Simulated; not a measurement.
# CH8AlBSn: single points with varied inputs, part 2 of 2

Gaussian basis; the settings change from run to run. The steps go on from the part before.

## Step 7: RPA/def2-TZVPD

Contents of in.yaml:

```yaml
crystal:
  periodic: [false, false, false]
  atoms:
    - {symbol: C, position_ang: [-1.300226, 1.794028, -0.295796]}
    - {symbol: B, position_ang: [-1.011354, 0.360912, -0.812557]}
    - {symbol: Sn, position_ang: [1.005377, -0.620678, -0.690764]}
    - {symbol: Al, position_ang: [1.315308, -1.926033, 1.604616]}
    - {symbol: H, position_ang: [-0.435699, 2.423188, -0.083627]}
    - {symbol: H, position_ang: [-1.855431, 1.662643, 0.647773]}
    - {symbol: H, position_ang: [-1.995704, 2.331432, -0.949462]}
    - {symbol: H, position_ang: [-1.924069, -0.301723, -1.220729]}
    - {symbol: H, position_ang: [2.248956, 0.558957, -0.804449]}
    - {symbol: H, position_ang: [1.252397, -1.708803, -1.992033]}
    - {symbol: H, position_ang: [1.098611, -3.497848, 1.697781]}
    - {symbol: H, position_ang: [1.678737, -1.131276, 2.933248]}
basis:
  gaussian: {orbitals: def2-TZVPD}
hamiltonian: {xc: {name: r2SCAN}}
correlation: {method: rpa}
```

Started as:

```bash
dft run in.yaml --threads 4 --pin off --events-out ev --progress --plain --max-ram 10444MiB
```

What it wrote, shortened:

```text
Functional definition: r2SCAN
  name "r2SCAN"
  cite "Furness, Kaplan, Ning, Perdew & Sun, J. Phys. Chem. Lett. 11, 8208 (2020) doi:10.1021/acs.jpclett.0c02405"
  cite "Furness, Kaplan, Ning, Perdew & Sun, J. Phys. Chem. Lett. 11, 9248 (2020) doi:10.1021/acs.jpclett.0c03077"
  parent r2scan
[...]
1853 factors; integrals over basis functions are off by at most 1.0e-3 eV
[...]
mean field -14271.88866874 eV, -524.4822347425 hartree, gradient 8.4e-6 eV, S^2 0.000000; 0 other end points of the search recorded, 0 dependent functions left out
11 core orbitals not correlated: weight in the atoms' cores, before any rotation towards them, 1.000 or more for the frozen orbitals, at most 0.000 for the correlated occupied ones
reference -14215.99491423 eV, -522.4281771504 hartree; 16, 16 occupied and 218, 218 virtual orbitals, 1853 factors
Total energy: -14245.78718416 eV, -523.5230228767 hartree
```

Run time: 14 s. Hardware: 4 threads of Arm Neoverse V1, shared host; peak memory 0.79 GiB.

## Step 8: SPW92/def2-mTZVPP

Options: unrestricted orbitals, atoms shaken by 0.15 Å, finite nuclei, high accuracy, the search for lower states set to light.

Contents of in.yaml:

```yaml
crystal:
  periodic: [false, false, false]
  atoms:
    - {symbol: C, position_ang: [-1.362943, 1.904878, -0.402541]}
    - {symbol: B, position_ang: [-1.126382, 0.384003, -0.651165]}
    - {symbol: Sn, position_ang: [1.057695, -0.679078, -0.731393]}
    - {symbol: Al, position_ang: [1.197663, -2.180684, 1.422957]}
    - {symbol: H, position_ang: [-0.759967, 2.355424, -0.192945]}
    - {symbol: H, position_ang: [-1.711455, 1.605495, 0.450940]}
    - {symbol: H, position_ang: [-2.086266, 2.492144, -0.728689]}
    - {symbol: H, position_ang: [-1.976962, -0.157877, -1.139809]}
    - {symbol: H, position_ang: [2.307565, 0.213636, -0.711291]}
    - {symbol: H, position_ang: [0.912326, -1.540945, -1.918797]}
    - {symbol: H, position_ang: [1.219553, -3.137956, 1.621706]}
    - {symbol: H, position_ang: [1.746636, -1.102370, 2.829264]}
basis:
  gaussian: {orbitals: def2-mTZVPP, nuclear_model: gaussian}
magnetization: {spin_polarized: true, initial_magnetization: 0}
hamiltonian: {xc: {name: SPW92}}
accuracy: high
scf: {lower_state_search: light}
output: {forces: true}
```

The command is unchanged.

What it wrote, shortened:

```text
Functional definition: SPW92
  name "SPW92"
  cite "Dirac, Proc. Camb. Phil. Soc. 26, 376 (1930) doi:10.1017/S0305004100016108"
  cite "Slater, Phys. Rev. 81, 385 (1951) doi:10.1103/PhysRev.81.385"
  cite "Perdew & Wang, Phys. Rev. B 45, 13244 (1992) doi:10.1103/PhysRevB.45.13244"
[...]
3068 factors; integrals over basis functions are off by at most 1.5e-8 eV
[...]
mean field -14201.64136834 eV, -521.9006940683 hartree, gradient 8.4e-8 eV, S^2 0.000000; 0 other end points of the search recorded, 0 dependent functions left out
[...]
reference -14201.64137360 eV, -521.9006942617 hartree; 27, 27 occupied and 109, 109 virtual orbitals, 3068 factors
Total energy: -14201.64137360 eV, -521.9006942617 hartree
Atom 0 at    -1.362943     1.904878    -0.402541 Å, force   -14.976265   -17.250499    -9.976492 eV/Å
Atom 1 at    -1.126382     0.384003    -0.651165 Å, force     2.896595     2.390249    -0.906910 eV/Å
Atom 2 at     1.057695    -0.679078    -0.731393 Å, force    -3.696419     1.147458     4.616266 eV/Å
Atom 3 at     1.197663    -2.180684     1.422957 Å, force     0.496145    32.633770    -4.964666 eV/Å
Atom 4 at    -0.759967     2.355424    -0.192945 Å, force    22.084050    15.816075     7.015461 eV/Å
Atom 5 at    -1.711455     1.605495     0.450940 Å, force    -2.763866    -1.948736     6.432578 eV/Å
Atom 6 at    -2.086266     2.492144    -0.728689 Å, force    -3.940318     2.224257    -2.403380 eV/Å
Atom 7 at    -1.976962    -0.157877    -1.139809 Å, force    -1.844529    -1.649642    -0.525588 eV/Å
Atom 8 at     2.307565     0.213636    -0.711291 Å, force     2.484367     2.027884    -0.028385 eV/Å
Atom 9 at     0.912326    -1.540945    -1.918797 Å, force    -0.416338    -2.896277    -4.272595 eV/Å
Atom 10 at     1.219553    -3.137956     1.621706 Å, force     0.337688   -31.438898     6.326374 eV/Å
Atom 11 at     1.746636    -1.102370     2.829264 Å, force    -0.661110    -1.055641    -1.312663 eV/Å
Dipole moment:    -0.262284     0.008107    -0.045878 e Å
```

It took 6.5 s on 4 threads of Arm Neoverse V1, shared host; peak memory 0.53 GiB.

Largest force 33.013 eV/Å, dipole 1.28 D, ⟨S²⟩ 0.000.

## Step 9: B2PLYP/STO-3G

Contents of in.yaml:

```yaml
crystal:
  periodic: [false, false, false]
  atoms:
    - {symbol: C, position_ang: [-1.300226, 1.794028, -0.295796]}
    - {symbol: B, position_ang: [-1.011354, 0.360912, -0.812557]}
    - {symbol: Sn, position_ang: [1.005377, -0.620678, -0.690764]}
    - {symbol: Al, position_ang: [1.315308, -1.926033, 1.604616]}
    - {symbol: H, position_ang: [-0.435699, 2.423188, -0.083627]}
    - {symbol: H, position_ang: [-1.855431, 1.662643, 0.647773]}
    - {symbol: H, position_ang: [-1.995704, 2.331432, -0.949462]}
    - {symbol: H, position_ang: [-1.924069, -0.301723, -1.220729]}
    - {symbol: H, position_ang: [2.248956, 0.558957, -0.804449]}
    - {symbol: H, position_ang: [1.252397, -1.708803, -1.992033]}
    - {symbol: H, position_ang: [1.098611, -3.497848, 1.697781]}
    - {symbol: H, position_ang: [1.678737, -1.131276, 2.933248]}
basis:
  gaussian: {orbitals: STO-3G}
hamiltonian: {xc: {name: B2PLYP}}
output: {forces: true}
```

Same command.

What it wrote, shortened:

```text
Functional definition: B2PLYP
  name "B2PLYP"
  cite "Grimme, J. Chem. Phys. 124, 034108 (2006) doi:10.1063/1.2148954"
  cite "Becke, Phys. Rev. A 38, 3098 (1988) doi:10.1103/PhysRevA.38.3098"
  cite "Lee, Yang & Parr, Phys. Rev. B 37, 785 (1988) doi:10.1103/PhysRevB.37.785"
[...]
698 factors; integrals over basis functions are off by at most 9.1e-5 eV
[...]
mean field -170642.61282080 eV, -6271.0003554472 hartree, gradient 2.3e-6 eV, S^2 0.000000; 0 other end points of the search recorded, 0 dependent functions left out
25 core orbitals not correlated: weight in the atoms' cores, before any rotation towards them, 0.999 or more for the frozen orbitals, at most 0.000 for the correlated occupied ones
reference -170642.61296833 eV, -6271.0003608688 hartree; 16, 16 occupied and 13, 13 virtual orbitals, 698 factors
second order -5.14222640 eV of doubles, -0.00000000 eV of singles
[...]
Atom 2 at     1.005377    -0.620678    -0.690764 Å, force     0.753928    -0.247663    -0.026439 eV/Å
Atom 3 at     1.315308    -1.926033     1.604616 Å, force    -0.046439    -0.259100     0.593424 eV/Å
Atom 4 at    -0.435699     2.423188    -0.083627 Å, force     0.215575     0.172329    -0.008009 eV/Å
Atom 5 at    -1.855431     1.662643     0.647773 Å, force    -0.015268     0.067420     0.193411 eV/Å
Atom 6 at    -1.995704     2.331432    -0.949462 Å, force    -0.042985     0.216997    -0.162979 eV/Å
Atom 7 at    -1.924069    -0.301723    -1.220729 Å, force     0.316266     0.601527     0.266561 eV/Å
Atom 8 at     2.248956     0.558957    -0.804449 Å, force    -0.987402    -0.883348     0.042573 eV/Å
Atom 9 at     1.252397    -1.708803    -1.992033 Å, force    -0.237354     0.863206     0.949902 eV/Å
Atom 10 at     1.098611    -3.497848     1.697781 Å, force     0.268069     1.758091    -0.088918 eV/Å
Atom 11 at     1.678737    -1.131276     2.933248 Å, force    -0.389983    -0.928968    -1.479022 eV/Å
Dipole moment:    -0.018517    -0.026870     0.187225 e Å
```

It took 2.3 s on 4 threads of Arm Neoverse V1, shared host.

Largest force 1.908 eV/Å, dipole 0.91 D.

## Step 10: HF/def2-TZVPD

Set apart from the defaults: unrestricted orbitals, the search for lower states set to full.

in.yaml, as its differences from that of step 9:

```diff
@@ -16,4 +16,6 @@
 basis:
-  gaussian: {orbitals: STO-3G}
-hamiltonian: {xc: {name: B2PLYP}}
+  gaussian: {orbitals: def2-TZVPD}
+magnetization: {spin_polarized: true, initial_magnetization: 0}
+hamiltonian: {xc: {name: HF}}
+scf: {lower_state_search: full}
 output: {forces: true}
```

Same command.

What it wrote, shortened:

```text
Functional definition: HF
  name "HF"
  cite "Fock, Z. Phys. 61, 126 (1930) doi:10.1007/BF01340294"
  parent pbe
[...]
1786 factors; their error is unknown
[...]
mean field -14217.00788441 eV, -522.4654031182 hartree, gradient 6.5e-6 eV, S^2 0.000000; 1 other end points of the search recorded, 0 dependent functions left out
[...]
reference -14217.00788441 eV, -522.4654031182 hartree; 27, 27 occupied and 218, 218 virtual orbitals, 1786 factors
Total energy: -14217.00788441 eV, -522.4654031182 hartree
Atom 0 at    -1.300226     1.794028    -0.295796 Å, force    -0.380073     0.629606     0.286174 eV/Å
Atom 1 at    -1.011354     0.360912    -0.812557 Å, force    -0.297529    -0.296979    -0.270165 eV/Å
Atom 2 at     1.005377    -0.620678    -0.690764 Å, force     0.362995    -0.094570    -0.163398 eV/Å
Atom 3 at     1.315308    -1.926033     1.604616 Å, force     0.046683    -0.212731     0.356091 eV/Å
Atom 4 at    -0.435699     2.423188    -0.083627 Å, force    -0.223554    -0.157885    -0.087524 eV/Å
Atom 5 at    -1.855431     1.662643     0.647773 Å, force     0.161243     0.042249    -0.186391 eV/Å
Atom 6 at    -1.995704     2.331432    -0.949462 Å, force     0.229233    -0.093014     0.135900 eV/Å
Atom 7 at    -1.924069    -0.301723    -1.220729 Å, force     0.061427     0.133728     0.059600 eV/Å
Atom 8 at     2.248956     0.558957    -0.804449 Å, force     0.028387     0.036234    -0.034032 eV/Å
Atom 9 at     1.252397    -1.708803    -1.992033 Å, force     0.002149    -0.007421    -0.058021 eV/Å
Atom 10 at     1.098611    -3.497848     1.697781 Å, force     0.026930     0.097541     0.025751 eV/Å
Atom 11 at     1.678737    -1.131276     2.933248 Å, force    -0.017890    -0.076757    -0.063985 eV/Å
Dipole moment:    -0.222296     0.156589     0.070688 e Å
```

Wall time 7 s (4 threads of Arm Neoverse V1, shared host); peak memory 0.92 GiB.

Largest force 0.789 eV/Å, dipole 1.35 D, ⟨S²⟩ 0.000.

## Step 11: The runs in one table

| level | charge | multiplicity | geometry | functions | energy (eV) | time |
| --- | --- | --- | --- | --- | --- | --- |
| wB97X-V/ANO-RCC-VTZP | 0 | 1 | relaxed | 274 | -176515.396 | 28 s |
| revPBE/def2-mTZVPP | -1 | 2 | relaxed, point charge | 136 | -14273.350 | 2.9 s |
| HF/x2c-TZVPPall | 0 | 1 | relaxed | 276 | -176424.310 | 3.7 s |
| PBE0-DH/ANO-RCC-VTZP | 0 | 1 | relaxed | 274 | -176504.187 | 57 s |
| LC-wPBE/def2-TZVPD | -1 | 2 | shaken | 245 | -14269.742 | 46 s |
| RPA/def2-TZVPD | 0 | 1 | relaxed | 245 | -14245.787 | 14 s |
| SPW92/def2-mTZVPP | 0 | 1 | shaken | 136 | -14201.641 | 6.5 s |
| B2PLYP/STO-3G | 0 | 1 | relaxed | 54 | -170644.001 | 2.3 s |
| HF/def2-TZVPD | 0 | 1 | relaxed | 245 | -14217.008 | 7 s |

## Step 12: Summary of results

What follows sums up all 2 parts.

| quantity | value |
| --- | --- |
| runs | 9 |
| quickest | B2PLYP/STO-3G, 2.3 s |
| slowest | PBE0-DH/ANO-RCC-VTZP, 57 s |
| spread of total energies, same state and geometry | 162298.4 eV |
| dipole, same state and geometry | 0.91 to 1.35 D |

In words: PBE0-DH/ANO-RCC-VTZP took 25 times as long as B2PLYP/STO-3G. The jobs differ in tasks and options as well as level. Total energies at one charge and spin differ by 162298 eV between levels, so only differences within one level mean anything. Some of these runs are scalar-relativistic and others not, which shifts the totals of all-electron atoms past neon by several eV an atom and more; core potentials, where a basis has them, take the core out of the total altogether. At the PBE0-D4/def2-TZVP geometry and in the same state, the sound runs without point charges leave forces up to 1.91 eV/Å (B2PLYP/STO-3G), against 33.0 eV/Å where the atoms were moved. At that geometry and state the dipole changes by 48 % between the lowest and highest value.
